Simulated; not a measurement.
# GaAs (triplet): PBE, r2SCAN, PBE0, B3LYP, wB97M-V, B2PLYP over vertical spin and charge gaps, cc-pVDZ, part 2 of 3

Gaussian basis; cc-pVDZ, all electrons in the functionals, frozen cores in the correlation of double hybrids and RPA.

### Step 16. PBE0, charge 1, quartet

The input, in.yaml:

```yaml
crystal:
  periodic: [false, false, false]
  atoms:
    - {symbol: Ga, position_ang: [0.000000, 0.000000, 0.000000]}
    - {symbol: As, position_ang: [0.000000, 0.000000, 2.327300]}
basis:
  gaussian: {orbitals: cc-pVDZ}
total_charge: 1
magnetization: {spin_polarized: true, initial_magnetization: 3}
hamiltonian: {xc: {name: PBE0}}
output: {forces: true, orbitals: {seedname: orbitals}}
```

Launch:

```
$ dft run in.yaml --threads 1 --pin off --events-out ev --progress --plain --max-ram 4096MiB --backend cpu
```

The log of the run, cut to the lines that bear on the results:

```text
Functional definition: PBE0
  name "PBE0"
  cite "Adamo & Barone, J. Chem. Phys. 110, 6158 (1999) doi:10.1063/1.478522"
  cite "Perdew, Burke & Ernzerhof, Phys. Rev. Lett. 77, 3865 (1996) doi:10.1103/PhysRevLett.77.3865"
  parent pbe
[...]
650 factors; integrals over basis functions are off by at most 6.4e-4 eV
[...]
mean field -113194.66295482 eV, -4159.8271374915 hartree, gradient 5.0e-5 eV, S^2 3.756244; 0 other end points of the search recorded, 0 dependent functions left out
[...]
reference -113194.66297943 eV, -4159.8271383957 hartree; 33, 30 occupied and 21, 24 virtual orbitals, 650 factors
Total energy: -113194.66297943 eV, -4159.8271383957 hartree
Atom 0 at     0.000000     0.000000     0.000000 Å, force    -0.000000     0.000000    -2.120313 eV/Å
Atom 1 at     0.000000     0.000000     2.327300 Å, force     0.000000     0.000000     2.120313 eV/Å
Dipole moment:     0.000000     0.000000    -0.356656 e Å
```

It took 2.5 s on 1 thread of AMD EPYC 7R13, shared host.

From the report: ⟨S²⟩ of the determinant 3.756 (pure quartet: 3.75).

From charge 0, triplet: +721.3 kJ/mol.

Orbitals, density, ELF and potential are computed afterwards from the orbital file.

Frontier orbitals at PBE0/cc-pVDZ (alpha spin), with the share of their density that lies nearest to each atom:

| orbital | energy (eV) | lies on |
| --- | --- | --- |
| HOMO | -12.80 | Ga1 58 %; As2 42 % |
| LUMO | -7.40 | Ga1 86 %; As2 14 % |

ELF in a plane through or near 2 of the atoms.

Ten even steps from ' ' (0.00) to '@' (0.96):
```
                                                        
                                  ......                
          ..::--::....        ..::::--::::..            
      ..==++****++--::::......::==++++++==--::..        
      --**##%%**++----::::::::--++******++==--::..      
    ::##@@@@%%++----::::------++**########**++==::      
  ..++@@@@%%**==::::::::--==++**++++++**##%%##**--..    
  ::%%@@@@##==::..::::..--++**++--....::++##%%##==::    
  --@@@@%%##--::==****--::++++==::++**----##%%%%++::    
  ==@@@@%%**--::##--++++::++++--==**==**--**%%%%**--    
  ==@@@@%%**----##::==++::++++--==**--**--**%%%%**--    
  --@@@@%%##--::++##**--::++++==::****----**%%%%++::    
  ::%%@@@@##==::::--::::--++**++--::::--++##%%##==::    
  ..++@@@@%%**==::::::::--==++**++++++**##%%##**--..    
    ::##@@@@%%++----::::------++**########**++==::      
      --**##%%##++----::::::::--++******++==--::..      
      ..==++****==--::::......::==++++++==--::..        
          ..::--::....        ..::::--::::..            
                                  ......                
                                                        
```
The map spans 7.5 Å across and 5.2 Å up, centred on the molecule. Atoms in the plane (x, y in Å): Ga1 (-1.2, 0.0), As2 (1.2, 0.0).

On the surface of density 0.002 e/bohr³ the electrostatic potential runs from 5.17 V near As2 to 7.35 V near Ga1.

The spin density lies nearest to As2 73 %; Ga1 27 %.

### Step 17. B3LYP, charge 0, triplet

The input, in.yaml:

```yaml
crystal:
  periodic: [false, false, false]
  atoms:
    - {symbol: Ga, position_ang: [0.000000, 0.000000, 0.000000]}
    - {symbol: As, position_ang: [0.000000, 0.000000, 2.327300]}
basis:
  gaussian: {orbitals: cc-pVDZ}
magnetization: {spin_polarized: true, initial_magnetization: 2}
hamiltonian: {xc: {name: B3LYP}}
```

Same command.

The log of the run, cut to the lines that bear on the results:

```text
Functional definition: B3LYP
  name "B3LYP"
  cite "Stephens, Devlin, Chabalowski & Frisch, J. Phys. Chem. 98, 11623 (1994) doi:10.1021/j100096a001"
  cite "Becke, Phys. Rev. A 38, 3098 (1988) doi:10.1103/PhysRevA.38.3098"
  cite "Lee, Yang & Parr, Phys. Rev. B 37, 785 (1988) doi:10.1103/PhysRevB.37.785"
  cite "Vosko, Wilk & Nusair, Can. J. Phys. 58, 1200 (1980) doi:10.1139/p80-159"
[...]
650 factors; integrals over basis functions are off by at most 6.4e-4 eV
[...]
mean field -113218.95690188 eV, -4160.7199235787 hartree, gradient 2.0e-6 eV, S^2 2.007779; 6 other end points of the search recorded, 0 dependent functions left out
reference -113218.95707328 eV, -4160.7199298776 hartree; 33, 31 occupied and 21, 23 virtual orbitals, 650 factors
Total energy: -113218.95707328 eV, -4160.7199298776 hartree
```

It took 7.5 s on 1 thread of AMD EPYC 7R13, shared host.

From the report: ⟨S²⟩ of the determinant 2.008 (pure triplet: 2.00).

### Step 18. B3LYP, charge 0, singlet

in.yaml, as its differences from that of step 17:

```diff
@@ -7,3 +7,3 @@
   gaussian: {orbitals: cc-pVDZ}
-magnetization: {spin_polarized: true, initial_magnetization: 2}
+magnetization: {spin_polarized: true, initial_magnetization: 0}
 hamiltonian: {xc: {name: B3LYP}}
```

Launched as before.

The log of the run, cut to the lines that bear on the results:

```text
Functional definition: B3LYP
  name "B3LYP"
  cite "Stephens, Devlin, Chabalowski & Frisch, J. Phys. Chem. 98, 11623 (1994) doi:10.1021/j100096a001"
  cite "Becke, Phys. Rev. A 38, 3098 (1988) doi:10.1103/PhysRevA.38.3098"
  cite "Lee, Yang & Parr, Phys. Rev. B 37, 785 (1988) doi:10.1103/PhysRevB.37.785"
  cite "Vosko, Wilk & Nusair, Can. J. Phys. 58, 1200 (1980) doi:10.1139/p80-159"
[...]
650 factors; integrals over basis functions are off by at most 6.4e-4 eV
[...]
mean field -113218.78953336 eV, -4160.7137728992 hartree, gradient 2.0e-6 eV, S^2 1.009642; 12 other end points of the search recorded, 0 dependent functions left out
reference -113218.78970423 eV, -4160.7137791785 hartree; 32, 32 occupied and 22, 22 virtual orbitals, 650 factors
Total energy: -113218.78970423 eV, -4160.7137791785 hartree
```

It took 15 s on 1 thread of AMD EPYC 7R13, shared host.

From the report: ⟨S²⟩ of the determinant 1.010 (pure singlet: 0.00). The determinant of B3LYP (⟨S²⟩ 1.01) is far from a pure spin state, so its energy mixes those of several spin states; that is harmless only where they are near-degenerate.

From charge 0, triplet: +16.1 kJ/mol.

### Step 19. B3LYP, charge 0, quintet

in.yaml, as its differences from that of step 18:

```diff
@@ -7,3 +7,3 @@
   gaussian: {orbitals: cc-pVDZ}
-magnetization: {spin_polarized: true, initial_magnetization: 0}
+magnetization: {spin_polarized: true, initial_magnetization: 4}
 hamiltonian: {xc: {name: B3LYP}}
```

The command is unchanged.

The log of the run, cut to the lines that bear on the results:

```text
Functional definition: B3LYP
  name "B3LYP"
  cite "Stephens, Devlin, Chabalowski & Frisch, J. Phys. Chem. 98, 11623 (1994) doi:10.1021/j100096a001"
  cite "Becke, Phys. Rev. A 38, 3098 (1988) doi:10.1103/PhysRevA.38.3098"
  cite "Lee, Yang & Parr, Phys. Rev. B 37, 785 (1988) doi:10.1103/PhysRevB.37.785"
  cite "Vosko, Wilk & Nusair, Can. J. Phys. 58, 1200 (1980) doi:10.1139/p80-159"
[...]
650 factors; integrals over basis functions are off by at most 6.4e-4 eV
[...]
mean field -113216.69873918 eV, -4160.6369376304 hartree, gradient 2.1e-5 eV, S^2 6.003688; 1 other end points of the search recorded, 0 dependent functions left out
reference -113216.69890840 eV, -4160.6369438491 hartree; 34, 30 occupied and 20, 24 virtual orbitals, 650 factors
Total energy: -113216.69890840 eV, -4160.6369438491 hartree
```

Run time: 2.7 s. Hardware: 1 thread of AMD EPYC 7R13, shared host.

From the report: ⟨S²⟩ of the determinant 6.004 (pure quintet: 6.00).

From charge 0, triplet: +217.9 kJ/mol.

### Step 20. B3LYP, charge 1, doublet

in.yaml, as its differences from that of step 19:

```diff
@@ -7,3 +7,4 @@
   gaussian: {orbitals: cc-pVDZ}
-magnetization: {spin_polarized: true, initial_magnetization: 4}
+total_charge: 1
+magnetization: {spin_polarized: true, initial_magnetization: 1}
 hamiltonian: {xc: {name: B3LYP}}
```

Launched as before.

The log of the run, cut to the lines that bear on the results:

```text
Functional definition: B3LYP
  name "B3LYP"
  cite "Stephens, Devlin, Chabalowski & Frisch, J. Phys. Chem. 98, 11623 (1994) doi:10.1021/j100096a001"
  cite "Becke, Phys. Rev. A 38, 3098 (1988) doi:10.1103/PhysRevA.38.3098"
  cite "Lee, Yang & Parr, Phys. Rev. B 37, 785 (1988) doi:10.1103/PhysRevB.37.785"
  cite "Vosko, Wilk & Nusair, Can. J. Phys. 58, 1200 (1980) doi:10.1139/p80-159"
[...]
650 factors; integrals over basis functions are off by at most 6.4e-4 eV
[...]
mean field -113211.02960569 eV, -4160.4286008171 hartree, gradient 9.7e-6 eV, S^2 1.759558; 7 other end points of the search recorded, 0 dependent functions left out
reference -113211.02978754 eV, -4160.4286074999 hartree; 32, 31 occupied and 22, 23 virtual orbitals, 650 factors
Total energy: -113211.02978754 eV, -4160.4286074999 hartree
```

Wall time 9 s (1 thread of AMD EPYC 7R13, shared host).

From the report: ⟨S²⟩ of the determinant 1.760 (pure doublet: 0.75). The determinant of B3LYP (⟨S²⟩ 1.76) is far from a pure spin state, so its energy mixes those of several spin states; that is harmless only where they are near-degenerate.

From charge 0, triplet: +764.9 kJ/mol.

### Step 21. B3LYP, charge 1, quartet

in.yaml, as its differences from that of step 20:

```diff
@@ -8,3 +8,3 @@
 total_charge: 1
-magnetization: {spin_polarized: true, initial_magnetization: 1}
+magnetization: {spin_polarized: true, initial_magnetization: 3}
 hamiltonian: {xc: {name: B3LYP}}
```

Launched as before.

The log of the run, cut to the lines that bear on the results:

```text
Functional definition: B3LYP
  name "B3LYP"
  cite "Stephens, Devlin, Chabalowski & Frisch, J. Phys. Chem. 98, 11623 (1994) doi:10.1021/j100096a001"
  cite "Becke, Phys. Rev. A 38, 3098 (1988) doi:10.1103/PhysRevA.38.3098"
  cite "Lee, Yang & Parr, Phys. Rev. B 37, 785 (1988) doi:10.1103/PhysRevB.37.785"
  cite "Vosko, Wilk & Nusair, Can. J. Phys. 58, 1200 (1980) doi:10.1139/p80-159"
[...]
650 factors; integrals over basis functions are off by at most 6.4e-4 eV
[...]
mean field -113211.36212971 eV, -4160.4408208496 hartree, gradient 3.7e-5 eV, S^2 3.754009; 0 other end points of the search recorded, 0 dependent functions left out
reference -113211.36231308 eV, -4160.4408275880 hartree; 33, 30 occupied and 21, 24 virtual orbitals, 650 factors
Total energy: -113211.36231308 eV, -4160.4408275880 hartree
```

Wall time 2 s (1 thread of AMD EPYC 7R13, shared host).

From the report: ⟨S²⟩ of the determinant 3.754 (pure quartet: 3.75).

From charge 0, triplet: +732.8 kJ/mol.

### Step 22. wB97M-V, charge 0, triplet

The input, in.yaml:

```yaml
crystal:
  periodic: [false, false, false]
  atoms:
    - {symbol: Ga, position_ang: [0.000000, 0.000000, 0.000000]}
    - {symbol: As, position_ang: [0.000000, 0.000000, 2.327300]}
basis:
  gaussian: {orbitals: cc-pVDZ}
magnetization: {spin_polarized: true, initial_magnetization: 2}
hamiltonian: {xc: {name: wB97M-V}}
output: {orbitals: {seedname: orbitals}}
```

The command is unchanged.

The log of the run, cut to the lines that bear on the results:

```text
Functional definition: wB97M-V
  name "wB97M-V"
  cite "Mardirossian & Head-Gordon, J. Chem. Phys. 144, 214110 (2016) doi:10.1063/1.4952647"
  cite "Becke, J. Chem. Phys. 107, 8554 (1997) doi:10.1063/1.475007"
  cite "Vydrov & Van Voorhis, J. Chem. Phys. 133, 244103 (2010) doi:10.1063/1.3521275"
  # Of w^i u^j: cxij and so on, Table III.
[...]
  gx(w, u) = 1 - cx + cx01*u + cx10*w
[...]
650 factors; integrals over basis functions are off by at most 6.4e-4 eV
160 factors; integrals over basis functions are off by at most 7.3e-6 eV
[...]
mean field -113210.27192888 eV, -4160.4007567078 hartree, gradient 1.3e-6 eV, S^2 2.022442; 3 other end points of the search recorded, 0 dependent functions left out
reference -113210.27195876 eV, -4160.4007578060 hartree; 33, 31 occupied and 21, 23 virtual orbitals, 650 factors
Total energy: -113210.27195876 eV, -4160.4007578060 hartree
```

Run time: 28 s. Hardware: 1 thread of AMD EPYC 7R13, shared host; peak memory 0.33 GiB.

From the report: ⟨S²⟩ of the determinant 2.022 (pure triplet: 2.00).

### Step 23. wB97M-V, charge 0, singlet

in.yaml, as its differences from that of step 22:

```diff
@@ -7,3 +7,3 @@
   gaussian: {orbitals: cc-pVDZ}
-magnetization: {spin_polarized: true, initial_magnetization: 2}
+magnetization: {spin_polarized: true, initial_magnetization: 0}
 hamiltonian: {xc: {name: wB97M-V}}
```

Same command.

The log of the run, cut to the lines that bear on the results:

```text
Functional definition: wB97M-V
  name "wB97M-V"
  cite "Mardirossian & Head-Gordon, J. Chem. Phys. 144, 214110 (2016) doi:10.1063/1.4952647"
  cite "Becke, J. Chem. Phys. 107, 8554 (1997) doi:10.1063/1.475007"
  cite "Vydrov & Van Voorhis, J. Chem. Phys. 133, 244103 (2010) doi:10.1063/1.3521275"
  # Of w^i u^j: cxij and so on, Table III.
[...]
  gx(w, u) = 1 - cx + cx01*u + cx10*w
[...]
650 factors; integrals over basis functions are off by at most 6.4e-4 eV
160 factors; integrals over basis functions are off by at most 7.3e-6 eV
[...]
mean field -113210.07236329 eV, -4160.3934228078 hartree, gradient 3.3e-6 eV, S^2 1.013601; 9 other end points of the search recorded, 0 dependent functions left out
reference -113210.07239331 eV, -4160.3934239108 hartree; 32, 32 occupied and 22, 22 virtual orbitals, 650 factors
Total energy: -113210.07239331 eV, -4160.3934239108 hartree
```

Run time: 32 s. Hardware: 1 thread of AMD EPYC 7R13, shared host; peak memory 0.3 GiB.

From the report: ⟨S²⟩ of the determinant 1.014 (pure singlet: 0.00). The determinant of wB97M-V (⟨S²⟩ 1.01) is far from a pure spin state, so its energy mixes those of several spin states; that is harmless only where they are near-degenerate.

From charge 0, triplet: +19.3 kJ/mol.

### Step 24. wB97M-V, charge 0, quintet

in.yaml, as its differences from that of step 23:

```diff
@@ -7,3 +7,3 @@
   gaussian: {orbitals: cc-pVDZ}
-magnetization: {spin_polarized: true, initial_magnetization: 0}
+magnetization: {spin_polarized: true, initial_magnetization: 4}
 hamiltonian: {xc: {name: wB97M-V}}
```

The command is unchanged.

The log of the run, cut to the lines that bear on the results:

```text
Functional definition: wB97M-V
  name "wB97M-V"
  cite "Mardirossian & Head-Gordon, J. Chem. Phys. 144, 214110 (2016) doi:10.1063/1.4952647"
  cite "Becke, J. Chem. Phys. 107, 8554 (1997) doi:10.1063/1.475007"
  cite "Vydrov & Van Voorhis, J. Chem. Phys. 133, 244103 (2010) doi:10.1063/1.3521275"
  # Of w^i u^j: cxij and so on, Table III.
[...]
  gx(w, u) = 1 - cx + cx01*u + cx10*w
[...]
650 factors; integrals over basis functions are off by at most 6.4e-4 eV
160 factors; integrals over basis functions are off by at most 7.3e-6 eV
[...]
mean field -113208.16482431 eV, -4160.3233220434 hartree, gradient 2.0e-5 eV, S^2 6.007435; 0 other end points of the search recorded, 0 dependent functions left out
reference -113208.16485260 eV, -4160.3233230829 hartree; 34, 30 occupied and 20, 24 virtual orbitals, 650 factors
Total energy: -113208.16485260 eV, -4160.3233230829 hartree
```

It took 7.5 s on 1 thread of AMD EPYC 7R13, shared host; peak memory 0.29 GiB.

From the report: ⟨S²⟩ of the determinant 6.007 (pure quintet: 6.00).

From charge 0, triplet: +203.3 kJ/mol.

### Step 25. wB97M-V, charge 1, doublet

The input, in.yaml:

```yaml
crystal:
  periodic: [false, false, false]
  atoms:
    - {symbol: Ga, position_ang: [0.000000, 0.000000, 0.000000]}
    - {symbol: As, position_ang: [0.000000, 0.000000, 2.327300]}
basis:
  gaussian: {orbitals: cc-pVDZ}
total_charge: 1
magnetization: {spin_polarized: true, initial_magnetization: 1}
hamiltonian: {xc: {name: wB97M-V}}
output: {forces: true, orbitals: {seedname: orbitals}}
```

Launched as before.

The log of the run:

```text
Functional definition: wB97M-V
  name "wB97M-V"
  cite "Mardirossian & Head-Gordon, J. Chem. Phys. 144, 214110 (2016) doi:10.1063/1.4952647"
  cite "Becke, J. Chem. Phys. 107, 8554 (1997) doi:10.1063/1.475007"
  cite "Vydrov & Van Voorhis, J. Chem. Phys. 133, 244103 (2010) doi:10.1063/1.3521275"
  # Of w^i u^j: cxij and so on, Table III.
  parameter omega = 0.3/bohr
  parameter cx = 0.15
  parameter cx01 = 1.007
  parameter cx10 = 0.259
  parameter css00 = 0.443
  parameter css04 = -1.437
  parameter css10 = -4.535
  parameter css20 = -3.390
  parameter css43 = 4.278
  parameter cos00 = 1.000
  parameter cos10 = 1.358
  parameter cos20 = 2.924
  parameter cos21 = -8.812
  parameter cos60 = -1.390
  parameter cos61 = 9.142
  parameter b = 6.0
  parameter c = 0.01
  gx(w, u) = 1 - cx + cx01*u + cx10*w
  gss(w, u) = css00 + css04*u^4 + css10*w + css20*w^2 + css43*w^4*u^3
  gos(w, u) = cos00 + cos10*w + (cos20 + cos21*u)*w^2 + (cos60 + cos61*u)*w^6
  exchange = spin_sum(e_x_unif_sr(omega)*gx(b97_w, b97_u_x)) + cx*exact_x_sr(omega) + exact_x_lr(omega)
  correlation = spin_sum(e_c_pw_mod_same_spin*gss(b97_w, b97_u_same))
      + integral(e_c_pw_mod_opposite_spin*gos(b97_w_opposite, b97_u_opposite)) + vv10(b, c)
650 factors; integrals over basis functions are off by at most 6.4e-4 eV
160 factors; integrals over basis functions are off by at most 7.3e-6 eV
mean field evaluation 1: about -113199.1569 eV, gradient 1.5e1 eV
mean field evaluation 2: about -113199.2627 eV, gradient 1.7e1 eV
mean field evaluation 4: about -113201.5854 eV, gradient 3.7e-1 eV
mean field evaluation 8: about -113201.5908 eV, gradient 4.7e-2 eV
mean field evaluation 16: about -113201.5911 eV, gradient 4.5e-4 eV
mean field evaluation 32: about -113202.4873 eV, gradient 1.2e-1 eV
mean field evaluation 64: about -113201.5910 eV, gradient 3.5e-2 eV
mean field -113202.48782334 eV, -4160.1146961054 hartree, gradient 4.1e-6 eV, S^2 1.765049; 6 other end points of the search recorded, 0 dependent functions left out
the calculation of the forces begins
reference -113202.48785549 eV, -4160.1146972869 hartree; 32, 31 occupied and 22, 23 virtual orbitals, 650 factors
Total energy: -113202.48785549 eV, -4160.1146972869 hartree
Atom 0 at     0.000000     0.000000     0.000000 Å, force    -0.000000    -0.000000    -1.826783 eV/Å
Atom 1 at     0.000000     0.000000     2.327300 Å, force     0.000000    -0.000000     1.826783 eV/Å
Dipole moment:     0.000000     0.000000    -0.380692 e Å
```

Wall time 32 s (1 thread of AMD EPYC 7R13, shared host); peak memory 0.3 GiB.

From the report: ⟨S²⟩ of the determinant 1.765 (pure doublet: 0.75). The determinant of wB97M-V (⟨S²⟩ 1.77) is far from a pure spin state, so its energy mixes those of several spin states; that is harmless only where they are near-degenerate.

From charge 0, triplet: +751.1 kJ/mol.

### Step 26. wB97M-V, charge 1, quartet

in.yaml, as its differences from that of step 25:

```diff
@@ -8,3 +8,3 @@
 total_charge: 1
-magnetization: {spin_polarized: true, initial_magnetization: 1}
+magnetization: {spin_polarized: true, initial_magnetization: 3}
 hamiltonian: {xc: {name: wB97M-V}}
```

Launched as before.

The log of the run:

```text
Functional definition: wB97M-V
  name "wB97M-V"
  cite "Mardirossian & Head-Gordon, J. Chem. Phys. 144, 214110 (2016) doi:10.1063/1.4952647"
  cite "Becke, J. Chem. Phys. 107, 8554 (1997) doi:10.1063/1.475007"
  cite "Vydrov & Van Voorhis, J. Chem. Phys. 133, 244103 (2010) doi:10.1063/1.3521275"
  # Of w^i u^j: cxij and so on, Table III.
  parameter omega = 0.3/bohr
  parameter cx = 0.15
  parameter cx01 = 1.007
  parameter cx10 = 0.259
  parameter css00 = 0.443
  parameter css04 = -1.437
  parameter css10 = -4.535
  parameter css20 = -3.390
  parameter css43 = 4.278
  parameter cos00 = 1.000
  parameter cos10 = 1.358
  parameter cos20 = 2.924
  parameter cos21 = -8.812
  parameter cos60 = -1.390
  parameter cos61 = 9.142
  parameter b = 6.0
  parameter c = 0.01
  gx(w, u) = 1 - cx + cx01*u + cx10*w
  gss(w, u) = css00 + css04*u^4 + css10*w + css20*w^2 + css43*w^4*u^3
  gos(w, u) = cos00 + cos10*w + (cos20 + cos21*u)*w^2 + (cos60 + cos61*u)*w^6
  exchange = spin_sum(e_x_unif_sr(omega)*gx(b97_w, b97_u_x)) + cx*exact_x_sr(omega) + exact_x_lr(omega)
  correlation = spin_sum(e_c_pw_mod_same_spin*gss(b97_w, b97_u_same))
      + integral(e_c_pw_mod_opposite_spin*gos(b97_w_opposite, b97_u_opposite)) + vv10(b, c)
650 factors; integrals over basis functions are off by at most 6.4e-4 eV
160 factors; integrals over basis functions are off by at most 7.3e-6 eV
mean field evaluation 1: about -113201.9036 eV, gradient 9.6e0 eV
mean field evaluation 2: about -113202.6079 eV, gradient 5.8e0 eV
mean field evaluation 4: about -113202.8348 eV, gradient 2.6e-1 eV
mean field evaluation 8: about -113202.8374 eV, gradient 6.4e-3 eV
mean field evaluation 16: about -113202.8374 eV, gradient 4.1e-5 eV
mean field -113202.83743544 eV, -4160.1275441132 hartree, gradient 4.1e-5 eV, S^2 3.758932; 0 other end points of the search recorded, 0 dependent functions left out
the calculation of the forces begins
reference -113202.83746705 eV, -4160.1275452749 hartree; 33, 30 occupied and 21, 24 virtual orbitals, 650 factors
Total energy: -113202.83746705 eV, -4160.1275452749 hartree
Atom 0 at     0.000000     0.000000     0.000000 Å, force    -0.000000    -0.000000    -2.246412 eV/Å
Atom 1 at     0.000000     0.000000     2.327300 Å, force     0.000000    -0.000000     2.246412 eV/Å
Dipole moment:     0.000000     0.000000    -0.348126 e Å
```

Wall time 7.5 s (1 thread of AMD EPYC 7R13, shared host); peak memory 0.29 GiB.

From the report: ⟨S²⟩ of the determinant 3.759 (pure quartet: 3.75).

From charge 0, triplet: +717.3 kJ/mol.

(Continued in part 3 of 3.)
